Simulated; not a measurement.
# YZn (Pm-3m): comparison of functionals at one structure from a Python script

How far apart do the functionals lie for YZn (Pm-3m) at one structure? Aim: a comparison of functionals at one structure, for YZn (Pm-3m), run from a script.

All numbers are computed with the Python package of the program. The levels of theory stand in the script.

## (1) Starting point

Symmetry: Pm-3m, No. 221, cubic system. Conventional cell: a = 3.560 Å, b = 3.560 Å, c = 3.560 Å, α = 90.00°, β = 90.00°, γ = 90.00°. Y (site symmetry m-3m) has 8 Zn at 3.08 Å as nearest neighbours. Zn (site symmetry m-3m) is surrounded by 8 Y at 3.08 Å.

No structure file is read: the coordinates are typed or built in the script.

## (2) The code

Contents of xc_yzn.py:

```python
"""Functional comparison for YZn (totals differ with the potentials too)."""

import dft as az
import pandas as pd


def main() -> None:
    system = (
        az.Lattice.of([3.56, 0.0, 0.0], [0.0, 3.56, 0.0], [0.0, 0.0, 3.56])
        .atom("Y", [0.0, 0.0, 0.0])
        .atom("Zn", [0.5, 0.5, 0.5])
    )

    calculation = (
        system.calculation()
        .kpoints(7)
        .occupations(az.OccupationsMethod.GAUSSIAN, width=0.1)
        .stress()
    )

    rows = []
    for value in ["blyp", "lda", "pbe"]:
        data = calculation.functional(value).run(threads=1, backend="cpu").report
        rows.append((value, data["free_energy_ev"] / len(data["lattice"]["sites"]), data["n_iterations"], sum(data["stress_gpa"][i][i] for i in range(3)) / 3, data["n_kpoints"]))

    table = pd.DataFrame(rows, columns=["functional", "F/atom (eV)", "iterations", "P (GPa)", "k-points"])
    print(table.round(5).to_string(index=False))


if __name__ == "__main__":
    main()
```

## (3) Launch

On the command line:

```
> python xc_yzn.py
```

Standard output:

```text
DeckWarning: basis.ecutwfc = 420 eV, auto-derived from the records' recommended cutoffs: set by Y (normal level)
functional  F/atom (eV)  iterations  P (GPa)  k-points
      blyp  -3595.21392           7  3.31516        20
       lda  -3496.25772           6 -4.60814        20
       pbe  -3584.22425           7  0.95293        20
```

(Warnings from the package without file and line.)

Run time: 3 s. Hardware: 1 thread, shared host.

Lines on the test bed's own set-up are left out of the output.

## (4) What each run gave

One row for each of the 3 runs:

```tsv
run	functional	energy (eV/atom)	pressure (GPa)	SCF cycles	CPU time (s)
1	blyp	-3595.2139	3.32	7	0.7
2	lda	-3496.2577	-4.61	6	0.59
3	pbe	-3584.2243	0.95	7	0.61
```

Energies are free energies F = E - TS of the smeared occupations. Totals under unlike functionals or potentials can't be compared directly.

## (5) What came out

```
             quantity                         value
        runs compared                             3
pressure at this cell  -4.6 (lda) to 3.3 GPa (blyp)
```

From lowest to highest: LDA (-4.6 GPa), PBE (1.0 GPa) and BLYP (3.3 GPa). At a fixed cell a lower pressure usually means a smaller equilibrium volume, so LDA prefers the smallest cell and BLYP the largest. The mesh is modest for a metal, so energies can be off by several to tens of meV an atom and pressures by half a GPa or more; differences at equal mesh fare better. Pressure is positive in compression. Total energies of different functionals can't be compared; pressures, moments and gaps at this one structure can.
